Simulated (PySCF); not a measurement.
# Solver options tried on H2O3Sn, part 2 of 4

PySCF 2.14.0; each run moves one setting of the base script, with the edits that it forces. Earlier steps stand in the parts before.

## Step 4: Initial guess sap

Edit 2 changes initial guess: minao → sap.

The input, input.py:

```python
from pyscf import gto, scf, mcscf

mol = gto.M(
    atom='Sn 0.0766 -0.0006 -0.0488; O 1.4353 0.0386 -1.286; O 0.0569 -0.2588 1.8939; O -1.8706 0.2135 -0.2949; H -0.8571 -0.216 2.2096; H -2.1057 0.3593 -1.2206',
    basis='crenbl',
    ecp={'Sn': 'crenbl', 'O': 'crenbl'},
    charge=0,
    spin=0,
    symmetry=True,
    verbose=4,
)
mf = scf.RHF(mol)
mf.init_guess = 'sap'
mf.kernel()
mc = mcscf.CASCI(mf, 6, 4)
mc.kernel()
mc.analyze()
mf.dip_moment()
print('orbital energies (hartree):', mf.mo_energy[..., max(0, mol.nelec[1]-3):mol.nelec[0]+3].round(4))
```

Launch:

```bash
> OMP_NUM_THREADS=1 python input.py
```

The program printed:

```text
[lines on the frontier levels of each cycle are left out]
[... 30 set-up lines left out, the same as in an earlier log ...]
******** <class 'pyscf.scf.hf.RHF'> ********
method = RHF
initial guess = sap
[... 12 set-up lines left out, the same as in an earlier log ...]
Initial guess from superposition of atomic potentials (doi:10.1021/acs.jctc.8b01089)
This is the Gaussian fit version as described in doi:10.1063/5.0004046.
Found SAP basis sapgrasplarge
[... 1 set-up line left out, the same as in an earlier log ...]
WARN: SAP basis coefficients must be equal or closeto total electronic charge: -76.0 !≃ 34
Check fails with value 42.0
[... 1 set-up line left out, the same as in an earlier log ...]
init E= -22.1585266360463
cycle= 1 E= -26.6372263221686  delta_E= -4.48  |g|=   23  |ddm|=  226
cycle= 2 E= -8.16284702319561  delta_E= 18.5  |g|= 11.2  |ddm|= 48.6
cycle= 3 E= -42.0927330715028  delta_E= -33.9  |g|=   13  |ddm|= 64.6
cycle= 4 E= -94.2809766662132  delta_E= -52.2  |g|=  8.7  |ddm|= 37.6
cycle= 5 E= -112.439983766852  delta_E= -18.2  |g|= 3.84  |ddm|= 12.2
cycle= 6 E= -106.327994247621  delta_E= 6.11  |g|= 4.35  |ddm|=   11
cycle= 7 E= -115.605272957542  delta_E= -9.28  |g|= 1.62  |ddm|= 6.93
cycle= 8 E= -116.097913277338  delta_E= -0.493  |g|= 0.682  |ddm|= 1.91
cycle= 9 E= -116.199161718605  delta_E= -0.101  |g|= 0.366  |ddm|= 1.16
cycle= 10 E= -116.231930137919  delta_E= -0.0328  |g|= 0.111  |ddm|= 0.639
cycle= 11 E= -116.23532800259  delta_E= -0.0034  |g|= 0.0276  |ddm|= 0.164
cycle= 12 E= -116.235996555927  delta_E= -0.000669  |g|= 0.0151  |ddm|= 0.0749
cycle= 13 E= -116.236227913611  delta_E= -0.000231  |g|= 0.00765  |ddm|= 0.0464
cycle= 14 E= -116.236312092185  delta_E= -8.42e-05  |g|= 0.00277  |ddm|= 0.0349
cycle= 15 E= -116.236327921838  delta_E= -1.58e-05  |g|= 0.000863  |ddm|= 0.0176
cycle= 16 E= -116.236329297778  delta_E= -1.38e-06  |g|= 0.000272  |ddm|= 0.00555
cycle= 17 E= -116.236329371776  delta_E= -7.4e-08  |g|= 9.58e-05  |ddm|= 0.000975
cycle= 18 E= -116.23632938036  delta_E= -8.58e-09  |g|= 3.12e-05  |ddm|= 0.000349
cycle= 19 E= -116.236329381291  delta_E= -9.31e-10  |g|= 8.17e-06  |ddm|= 0.000102
Extra cycle  E= -116.236329381339  delta_E= -4.75e-11  |g|= 4.75e-06  |ddm|= 2.17e-05
converged SCF energy = -116.236329381339

******** <class 'pyscf.mcscf.casci.CASCI'> ********
CAS (2e+2e, 6o), ncore = 15, nvir = 67
natorb = False
canonicalization = True
sorting_mo_energy = False
******** <class 'pyscf.fci.direct_spin1.FCISolver'> ********
max. cycles = 200
conv_tol = 1e-08
davidson only = False
linear dependence = 1e-12
level shift = 0.001
max iter space = 12
nroots = 1
pspace_size = 400
spin = None
Density matrix diagonal elements [1.99064422e+00 1.98606188e+00 4.31479315e-03 1.32687944e-02
 5.19038246e-03 5.19928134e-04]
CASCI converged
CASCI E = -116.243947021586  E(CI) = -5.21358275451716  S^2 = 0.0000000
Natural occ [1.99120243e+00 1.98758646e+00 1.17442155e-02 8.38807341e-03
 1.07154206e-03 7.27712584e-06]
Natural orbital (expansion on meta-Lowdin AOs) in CAS space
               #1        #2        #3        #4        #5
0 Sn 5s          0.07055  -0.00017   0.00004  -0.39571   0.50580
0 Sn 6s         -0.00630  -0.00015   0.00003  -0.06573   0.07970
0 Sn 7s         -0.01970   0.00017  -0.00003   0.15140  -0.21670
0 Sn 5px         0.00446   0.00059   0.00509  -0.03553  -0.03841
0 Sn 5py        -0.00108   0.00608   0.05475   0.00952   0.00765
0 Sn 5pz         0.00495   0.00081   0.00733  -0.04646  -0.03047
0 Sn 6px        -0.01996   0.00564   0.00511  -0.00423   0.14156
0 Sn 6py         0.00009   0.06208   0.05468  -0.01587  -0.01210
0 Sn 6pz         0.01328   0.00829   0.00732   0.12144  -0.00794
0 Sn 7px         0.03617   0.01737   0.08603  -0.24924  -0.41893
0 Sn 7py        -0.01249   0.19195   0.92385   0.08043   0.06748
0 Sn 7pz         0.06815   0.02565   0.12367  -0.42757  -0.21297
0 Sn 4dxy       -0.00861   0.05442  -0.00773  -0.00522   0.01426
0 Sn 4dyz        0.07449   0.01267  -0.00179  -0.00125  -0.05404
0 Sn 4dz^2      -0.02291  -0.00282   0.00073  -0.02911   0.05164
0 Sn 4dxz       -0.04879  -0.00367   0.00098   0.06002  -0.04672
0 Sn 4dx2-y2     0.00396  -0.01139   0.00377  -0.00102   0.00080
0 Sn 5dxy        0.00763  -0.04344   0.00678   0.00858  -0.01054
0 Sn 5dyz       -0.06933  -0.01003   0.00156  -0.02852   0.02969
0 Sn 5dz^2       0.02957   0.00220  -0.00043   0.03997  -0.05267
0 Sn 5dxz        0.04273   0.00287  -0.00057  -0.04117   0.06214
0 Sn 5dx2-y2     0.01165  -0.05801   0.02069  -0.01973  -0.00432
0 Sn 6dxy        0.00801  -0.04542   0.00907  -0.00081  -0.02087
0 Sn 6dyz       -0.06351  -0.01085   0.00213   0.06031   0.10098
0 Sn 6dz^2       0.01211   0.00237  -0.00175   0.00339  -0.05663
0 Sn 6dxz        0.04121   0.00307  -0.00239  -0.09893   0.01782
0 Sn 6dx2-y2    -0.00056   0.00645  -0.00222   0.00699   0.00560
0 Sn 7dxy       -0.00376   0.02278  -0.00238   0.00278   0.01080
0 Sn 7dyz        0.03146   0.00547  -0.00057  -0.04382  -0.06243
0 Sn 7dz^2      -0.00640  -0.00125   0.00063  -0.00786   0.04149
0 Sn 7dxz       -0.02150  -0.00158   0.00085   0.05985  -0.00035
0 Sn 7dx2-y2    -0.00164   0.00996  -0.00526   0.00410   0.00038
1 O 2s          -0.04220  -0.00008   0.00001   0.05414  -0.07163
1 O 3s           0.00769   0.00003  -0.00001  -0.02061   0.03170
1 O 4s          -0.00148   0.00008  -0.00001  -0.05265   0.07068
1 O 5s          -0.01070  -0.00006   0.00001   0.06072  -0.08126
1 O 2px          0.73257   0.08704  -0.02150   0.30052  -0.22349
1 O 2py         -0.14232   0.93804  -0.23148  -0.01211  -0.02086
1 O 2pz          0.54996   0.12535  -0.03094  -0.11705   0.31025
1 O 3px          0.05039   0.00693   0.00785  -0.02936  -0.08044
1 O 3py         -0.00926   0.07690   0.08397   0.01427   0.01054
1 O 3pz          0.02960   0.01001   0.01129  -0.08489  -0.02410
1 O 4px          0.02222   0.00276  -0.00048   0.02410  -0.02668
1 O 4py         -0.00403   0.03032  -0.00523   0.00032  -0.00113
1 O 4pz          0.01367   0.00400  -0.00069  -0.01887   0.02671
1 O 5px          0.01325   0.00211   0.00607  -0.04284  -0.02631
1 O 5py         -0.00243   0.02375   0.06507   0.00906   0.00806
1 O 5pz          0.00684   0.00304   0.00873  -0.03733  -0.04257
2 O 2s          -0.00925   0.00002  -0.00001  -0.00277  -0.11522
2 O 3s          -0.01477   0.00000  -0.00000   0.04175   0.03341
2 O 4s          -0.00966   0.00002  -0.00000   0.06420   0.05821
2 O 5s          -0.00128  -0.00002   0.00000  -0.04694  -0.08745
2 O 2px          0.03077  -0.01284  -0.01002  -0.04707  -0.02764
2 O 2py         -0.01628  -0.13436  -0.10841  -0.01491   0.02819
2 O 2pz          0.10036  -0.01798  -0.01451   0.14407  -0.19138
2 O 3px          0.00558   0.00035   0.00876  -0.07952  -0.07870
2 O 3py          0.00141   0.00871   0.09334  -0.00092   0.00655
2 O 3pz         -0.01428   0.00123   0.01248   0.06212   0.00579
2 O 4px          0.00104  -0.00042   0.00011  -0.02542  -0.01100
2 O 4py          0.00016  -0.00329   0.00103  -0.00142   0.00305
2 O 4pz         -0.00189  -0.00042   0.00014   0.02828  -0.01509
2 O 5px          0.00327   0.00069   0.00603  -0.02812  -0.04242
2 O 5py          0.00072   0.00962   0.06450   0.00053   0.00102
2 O 5pz         -0.00759   0.00131   0.00863   0.01559   0.02190
3 O 2s           0.00289   0.00061  -0.00012   0.14783  -0.00688
3 O 3s          -0.00297   0.00046  -0.00007   0.02132  -0.03704
3 O 4s           0.01053   0.00003  -0.00001  -0.05333  -0.06616
3 O 5s          -0.00933   0.00031  -0.00005   0.12976   0.04735
3 O 2px          0.27734  -0.01250  -0.00977  -0.17033   0.15173
3 O 2py         -0.01376  -0.12874  -0.10604  -0.00428  -0.02827
3 O 2pz         -0.08552  -0.01712  -0.01422   0.14876   0.10675
3 O 3px          0.00324  -0.00001   0.00889   0.05998   0.06743
3 O 3py          0.00108   0.00630   0.09463  -0.00513  -0.01127
3 O 3pz         -0.00524   0.00099   0.01264  -0.00491   0.03875
3 O 4px          0.01002  -0.00051   0.00015   0.00109   0.03238
3 O 4py         -0.00018  -0.00367   0.00140  -0.00441  -0.00697
3 O 4pz         -0.00457  -0.00047   0.00018   0.03175   0.02979
3 O 5px         -0.00690   0.00056   0.00608   0.03954   0.01482
3 O 5py          0.00077   0.00838   0.06496   0.00100  -0.00064
3 O 5pz          0.00151   0.00120   0.00868  -0.03555  -0.00474
4 H 1s           0.01528   0.00005  -0.00001  -0.14940  -0.10805
4 H 2s           0.00345   0.00012  -0.00002  -0.10956   0.01533
4 H 3s           0.00063   0.00000   0.00000  -0.05375   0.00609
4 H 4s           0.00197   0.00009  -0.00001  -0.02622   0.00570
5 H 1s          -0.03174  -0.00032   0.00006   0.32484   0.19867
5 H 2s          -0.01580  -0.00024   0.00004   0.28473   0.20864
5 H 3s          -0.00520  -0.00011   0.00002   0.12402   0.09524
5 H 4s          -0.00685  -0.00009   0.00001   0.08458   0.05849
               #6
0 Sn 5s          0.13972
0 Sn 6s         -0.01527
0 Sn 7s         -0.00552
0 Sn 5px         0.05577
0 Sn 5py         0.00184
0 Sn 5pz        -0.05248
0 Sn 6px        -0.13213
0 Sn 6py        -0.00426
0 Sn 6pz         0.12372
0 Sn 7px         0.31250
0 Sn 7py         0.02084
0 Sn 7pz        -0.37291
0 Sn 4dxy        0.00746
0 Sn 4dyz       -0.01698
0 Sn 4dz^2      -0.01918
0 Sn 4dxz       -0.01155
0 Sn 4dx2-y2     0.00041
0 Sn 5dxy       -0.00057
0 Sn 5dyz        0.00119
0 Sn 5dz^2      -0.00106
0 Sn 5dxz        0.00290
0 Sn 5dx2-y2     0.01467
0 Sn 6dxy       -0.02272
0 Sn 6dyz        0.05677
0 Sn 6dz^2       0.04984
0 Sn 6dxz        0.03236
0 Sn 6dx2-y2    -0.00758
0 Sn 7dxy        0.01513
0 Sn 7dyz       -0.03459
0 Sn 7dz^2      -0.03830
0 Sn 7dxz       -0.02346
0 Sn 7dx2-y2    -0.00258
1 O 2s          -0.01392
1 O 3s          -0.10503
1 O 4s          -0.11187
1 O 5s           0.05732
1 O 2px         -0.04020
1 O 2py         -0.00315
1 O 2pz          0.05094
1 O 3px         -0.01185
1 O 3py          0.00202
1 O 3pz         -0.00749
[... 106 lines left out ...]
<mo_coeff-mcscf|mo_coeff-hf>  59     60       0.91086744
<mo_coeff-mcscf|mo_coeff-hf>  60     59       0.93220219
<mo_coeff-mcscf|mo_coeff-hf>  61     61       0.99690514
<mo_coeff-mcscf|mo_coeff-hf>  62     63       0.99100329
<mo_coeff-mcscf|mo_coeff-hf>  63     62       0.97784404
<mo_coeff-mcscf|mo_coeff-hf>  64     64       0.94579429
<mo_coeff-mcscf|mo_coeff-hf>  65     65       0.93280214
<mo_coeff-mcscf|mo_coeff-hf>  66     66       0.97313147
<mo_coeff-mcscf|mo_coeff-hf>  67     67       0.99945159
<mo_coeff-mcscf|mo_coeff-hf>  68     68       0.99901125
<mo_coeff-mcscf|mo_coeff-hf>  69     69       0.99999958
<mo_coeff-mcscf|mo_coeff-hf>  70     70       0.99999950
<mo_coeff-mcscf|mo_coeff-hf>  71     71       0.99999949
<mo_coeff-mcscf|mo_coeff-hf>  72     72       0.99999824
<mo_coeff-mcscf|mo_coeff-hf>  73     73       0.99999796
<mo_coeff-mcscf|mo_coeff-hf>  74     74       0.99999996
<mo_coeff-mcscf|mo_coeff-hf>  75     75       0.99885592
<mo_coeff-mcscf|mo_coeff-hf>  76     76       0.99885599
<mo_coeff-mcscf|mo_coeff-hf>  77     78       0.85418039
<mo_coeff-mcscf|mo_coeff-hf>  77     81      -0.49852423
<mo_coeff-mcscf|mo_coeff-hf>  78     77       0.97416850
<mo_coeff-mcscf|mo_coeff-hf>  79     79       0.72443596
<mo_coeff-mcscf|mo_coeff-hf>  79     82       0.55302323
<mo_coeff-mcscf|mo_coeff-hf>  80     78       0.47445759
<mo_coeff-mcscf|mo_coeff-hf>  80     81       0.86356451
<mo_coeff-mcscf|mo_coeff-hf>  81     79       0.60895763
<mo_coeff-mcscf|mo_coeff-hf>  81     80      -0.57533559
<mo_coeff-mcscf|mo_coeff-hf>  81     82      -0.48641781
<mo_coeff-mcscf|mo_coeff-hf>  82     80       0.72998334
<mo_coeff-mcscf|mo_coeff-hf>  82     82      -0.65386541
<mo_coeff-mcscf|mo_coeff-hf>  83     83       0.91208423
<mo_coeff-mcscf|mo_coeff-hf>  84     84       0.81737400
<mo_coeff-mcscf|mo_coeff-hf>  84     85      -0.50221944
<mo_coeff-mcscf|mo_coeff-hf>  85     84       0.54097984
<mo_coeff-mcscf|mo_coeff-hf>  85     85       0.83681426
<mo_coeff-mcscf|mo_coeff-hf>  86     86       0.96892443
<mo_coeff-mcscf|mo_coeff-hf>  87     87       0.96734984
<mo_coeff-mcscf|mo_coeff-hf>  88     88       0.98031612
** Largest CI components **
  [alpha occ-orbitals] [beta occ-orbitals]            CI coefficient
  [0 1]                [0 1]                           0.993531201738
 ** Mulliken pop on meta-lowdin orthogonal AOs  **
 ** Mulliken pop  **
pop of  0 Sn 5s           0.90791
pop of  0 Sn 6s           0.01760
pop of  0 Sn 7s           0.02495
pop of  0 Sn 5px          0.00150
pop of  0 Sn 5py          0.00016
pop of  0 Sn 5pz          0.00147
pop of  0 Sn 6px          0.02869
pop of  0 Sn 6py          0.01543
pop of  0 Sn 6pz          0.02753
pop of  0 Sn 7px          0.05219
pop of  0 Sn 7py          0.14529
pop of  0 Sn 7pz          0.06244
pop of  0 Sn 4dxy         0.54134
pop of  0 Sn 4dyz         0.55304
pop of  0 Sn 4dz^2        0.54514
pop of  0 Sn 4dxz         0.54089
pop of  0 Sn 4dx2-y2      1.98095
pop of  0 Sn 5dxy         1.36752
pop of  0 Sn 5dyz         1.33589
pop of  0 Sn 5dz^2        1.33051
pop of  0 Sn 5dxz         1.33638
pop of  0 Sn 5dx2-y2      0.01498
pop of  0 Sn 6dxy         0.02721
pop of  0 Sn 6dyz         0.01996
pop of  0 Sn 6dz^2        0.01459
pop of  0 Sn 6dxz         0.01628
pop of  0 Sn 6dx2-y2      0.00188
pop of  0 Sn 7dxy         0.06894
pop of  0 Sn 7dyz         0.08435
pop of  0 Sn 7dz^2        0.08280
pop of  0 Sn 7dxz         0.07778
pop of  0 Sn 7dx2-y2      0.01313
pop of  1 O 2s            1.90927
pop of  1 O 3s            0.00843
pop of  1 O 4s            0.00822
pop of  1 O 5s            0.05246
pop of  1 O 2px           1.62325
pop of  1 O 2py           1.85217
pop of  1 O 2pz           1.70047
pop of  1 O 3px           0.01694
pop of  1 O 3py           0.01521
pop of  1 O 3pz           0.01637
pop of  1 O 4px           0.00300
pop of  1 O 4py           0.00202
pop of  1 O 4pz           0.00282
pop of  1 O 5px           0.00183
pop of  1 O 5py           0.00194
pop of  1 O 5pz           0.00178
pop of  2 O 2s            1.71556
pop of  2 O 3s            0.01527
pop of  2 O 4s            0.00691
pop of  2 O 5s            0.04902
pop of  2 O 2px           1.57788
pop of  2 O 2py           1.95542
pop of  2 O 2pz           1.72693
pop of  2 O 3px           0.00786
pop of  2 O 3py           0.01221
pop of  2 O 3pz           0.01740
pop of  2 O 4px           0.00089
pop of  2 O 4py           0.00202
pop of  2 O 4pz           0.00387
pop of  2 O 5px           0.00184
pop of  2 O 5py           0.00164
pop of  2 O 5pz           0.00127
pop of  3 O 2s            1.71327
pop of  3 O 3s            0.01371
pop of  3 O 4s            0.00672
pop of  3 O 5s            0.04900
pop of  3 O 2px           1.77131
pop of  3 O 2py           1.94964
pop of  3 O 2pz           1.55996
pop of  3 O 3px           0.01815
pop of  3 O 3py           0.01012
pop of  3 O 3pz           0.00890
pop of  3 O 4px           0.00399
pop of  3 O 4py           0.00202
pop of  3 O 4pz           0.00097
pop of  3 O 5px           0.00138
pop of  3 O 5py           0.00093
pop of  3 O 5pz           0.00207
pop of  4 H 1s            0.64386
pop of  4 H 2s            0.01382
pop of  4 H 3s            0.00621
pop of  4 H 4s            0.00073
pop of  5 H 1s            0.65117
pop of  5 H 2s            0.01414
pop of  5 H 3s            0.00615
pop of  5 H 4s            0.00086
 ** Mulliken atomic charges  **
charge of    0Sn =      2.76126
charge of    1O =     -1.21618
charge of    2O =     -1.09599
charge of    3O =     -1.11216
charge of    4H =      0.33538
charge of    5H =      0.32769
Mulliken spin population analysis on meta-Lowdin AOs:
 ** Mulliken pop on meta-lowdin orthogonal AOs  **
 ** Mulliken pop  **
pop of  0 Sn 5s          -0.00000
pop of  0 Sn 6s          -0.00000
pop of  0 Sn 7s          -0.00000
pop of  0 Sn 5px          0.00000
pop of  0 Sn 5py         -0.00000
pop of  0 Sn 5pz         -0.00000
pop of  0 Sn 6px          0.00000
pop of  0 Sn 6py         -0.00000
pop of  0 Sn 6pz         -0.00000
pop of  0 Sn 7px         -0.00000
pop of  0 Sn 7py         -0.00000
pop of  0 Sn 7pz         -0.00000
pop of  0 Sn 4dxy         0.00000
pop of  0 Sn 4dyz        -0.00000
pop of  0 Sn 4dz^2       -0.00000
pop of  0 Sn 4dxz         0.00000
pop of  0 Sn 4dx2-y2      0.00000
pop of  0 Sn 5dxy        -0.00000
pop of  0 Sn 5dyz         0.00000
pop of  0 Sn 5dz^2        0.00000
pop of  0 Sn 5dxz        -0.00000
pop of  0 Sn 5dx2-y2     -0.00000
pop of  0 Sn 6dxy         0.00000
pop of  0 Sn 6dyz        -0.00000
pop of  0 Sn 6dz^2       -0.00000
pop of  0 Sn 6dxz         0.00000
pop of  0 Sn 6dx2-y2     -0.00000
pop of  0 Sn 7dxy         0.00000
pop of  0 Sn 7dyz        -0.00000
pop of  0 Sn 7dz^2        0.00000
pop of  0 Sn 7dxz         0.00000
pop of  0 Sn 7dx2-y2     -0.00000
pop of  1 O 2s            0.00000
pop of  1 O 3s           -0.00000
pop of  1 O 4s           -0.00000
pop of  1 O 5s            0.00000
pop of  1 O 2px          -0.00000
pop of  1 O 2py           0.00000
pop of  1 O 2pz           0.00000
pop of  1 O 3px          -0.00000
pop of  1 O 3py          -0.00000
pop of  1 O 3pz          -0.00000
pop of  1 O 4px           0.00000
pop of  1 O 4py           0.00000
pop of  1 O 4pz          -0.00000
pop of  1 O 5px          -0.00000
pop of  1 O 5py          -0.00000
pop of  1 O 5pz          -0.00000
pop of  2 O 2s            0.00000
pop of  2 O 3s           -0.00000
pop of  2 O 4s           -0.00000
pop of  2 O 5s           -0.00000
pop of  2 O 2px          -0.00000
pop of  2 O 2py          -0.00000
pop of  2 O 2pz           0.00000
pop of  2 O 3px          -0.00000
pop of  2 O 3py          -0.00000
pop of  2 O 3pz           0.00000
pop of  2 O 4px          -0.00000
pop of  2 O 4py           0.00000
pop of  2 O 4pz           0.00000
pop of  2 O 5px           0.00000
pop of  2 O 5py          -0.00000
pop of  2 O 5pz          -0.00000
pop of  3 O 2s            0.00000
pop of  3 O 3s            0.00000
pop of  3 O 4s            0.00000
pop of  3 O 5s            0.00000
pop of  3 O 2px          -0.00000
pop of  3 O 2py          -0.00000
pop of  3 O 2pz           0.00000
pop of  3 O 3px          -0.00000
pop of  3 O 3py           0.00000
pop of  3 O 3pz           0.00000
pop of  3 O 4px           0.00000
pop of  3 O 4py          -0.00000
pop of  3 O 4pz          -0.00000
pop of  3 O 5px           0.00000
pop of  3 O 5py           0.00000
pop of  3 O 5pz          -0.00000
pop of  4 H 1s           -0.00000
pop of  4 H 2s           -0.00000
pop of  4 H 3s           -0.00000
pop of  4 H 4s           -0.00000
pop of  5 H 1s            0.00000
pop of  5 H 2s            0.00000
pop of  5 H 3s           -0.00000
pop of  5 H 4s            0.00000
 ** Mulliken atomic charges  **
charge of    0Sn =     14.00000
charge of    1O =      6.00000
charge of    2O =      6.00000
charge of    3O =      6.00000
charge of    4H =      1.00000
charge of    5H =      1.00000
spop of 0 Sn 5s        -0.00000
spop of 0 Sn 6s        -0.00000
spop of 0 Sn 7s        -0.00000
spop of 0 Sn 5px        0.00000
spop of 0 Sn 5py       -0.00000
spop of 0 Sn 5pz       -0.00000
spop of 0 Sn 6px        0.00000
spop of 0 Sn 6py       -0.00000
spop of 0 Sn 6pz       -0.00000
spop of 0 Sn 7px       -0.00000
spop of 0 Sn 7py       -0.00000
spop of 0 Sn 7pz       -0.00000
spop of 0 Sn 4dxy       0.00000
spop of 0 Sn 4dyz      -0.00000
spop of 0 Sn 4dz^2     -0.00000
spop of 0 Sn 4dxz       0.00000
spop of 0 Sn 4dx2-y2    0.00000
spop of 0 Sn 5dxy      -0.00000
spop of 0 Sn 5dyz       0.00000
spop of 0 Sn 5dz^2      0.00000
spop of 0 Sn 5dxz      -0.00000
spop of 0 Sn 5dx2-y2   -0.00000
spop of 0 Sn 6dxy       0.00000
spop of 0 Sn 6dyz      -0.00000
spop of 0 Sn 6dz^2     -0.00000
spop of 0 Sn 6dxz       0.00000
spop of 0 Sn 6dx2-y2   -0.00000
spop of 0 Sn 7dxy       0.00000
spop of 0 Sn 7dyz      -0.00000
spop of 0 Sn 7dz^2      0.00000
spop of 0 Sn 7dxz       0.00000
spop of 0 Sn 7dx2-y2   -0.00000
spop of 1 O 2s          0.00000
spop of 1 O 3s         -0.00000
spop of 1 O 4s         -0.00000
spop of 1 O 5s          0.00000
spop of 1 O 2px        -0.00000
spop of 1 O 2py         0.00000
spop of 1 O 2pz         0.00000
spop of 1 O 3px        -0.00000
spop of 1 O 3py        -0.00000
spop of 1 O 3pz        -0.00000
spop of 1 O 4px         0.00000
spop of 1 O 4py         0.00000
spop of 1 O 4pz        -0.00000
spop of 1 O 5px        -0.00000
spop of 1 O 5py        -0.00000
spop of 1 O 5pz        -0.00000
spop of 2 O 2s          0.00000
spop of 2 O 3s         -0.00000
spop of 2 O 4s         -0.00000
spop of 2 O 5s         -0.00000
spop of 2 O 2px        -0.00000
spop of 2 O 2py        -0.00000
spop of 2 O 2pz         0.00000
spop of 2 O 3px        -0.00000
spop of 2 O 3py        -0.00000
spop of 2 O 3pz         0.00000
spop of 2 O 4px        -0.00000
spop of 2 O 4py         0.00000
spop of 2 O 4pz         0.00000
spop of 2 O 5px         0.00000
spop of 2 O 5py        -0.00000
spop of 2 O 5pz        -0.00000
spop of 3 O 2s          0.00000
spop of 3 O 3s          0.00000
spop of 3 O 4s          0.00000
spop of 3 O 5s          0.00000
spop of 3 O 2px        -0.00000
spop of 3 O 2py        -0.00000
spop of 3 O 2pz         0.00000
spop of 3 O 3px        -0.00000
spop of 3 O 3py         0.00000
spop of 3 O 3pz         0.00000
spop of 3 O 4px         0.00000
spop of 3 O 4py        -0.00000
spop of 3 O 4pz        -0.00000
spop of 3 O 5px         0.00000
spop of 3 O 5py         0.00000
spop of 3 O 5pz        -0.00000
spop of 4 H 1s         -0.00000
spop of 4 H 2s         -0.00000
spop of 4 H 3s         -0.00000
spop of 4 H 4s         -0.00000
spop of 5 H 1s          0.00000
spop of 5 H 2s          0.00000
spop of 5 H 3s         -0.00000
spop of 5 H 4s          0.00000
Mulliken atomic spins:
spin of  0Sn =      0.00000
spin of  1O =      0.00000
spin of  2O =      0.00000
spin of  3O =      0.00000
spin of  4H =      0.00000
spin of  5H =      0.00000
Dipole moment(X, Y, Z, Debye): -3.73089,  0.30233,  0.33501
orbital energies (hartree): [-0.4634 -0.4489 -0.4468  0.0304  0.0397  0.1136]
```

Run time: 3.9 s. Hardware: 1 thread of Arm Neoverse N1, shared host.

Result: E(SCF) = -116.236329 Eh (no change), 19 cycles, E(CAS) − E(SCF) = -0.00762 Eh, μ = 3.76 D (of the SCF density).

Natural occupations of the active orbitals: 1.99, 1.99, 0.01, 0.01, 0.00, 0.00. All lie within 0.1 of a whole number.

[end of part 2 of 4]
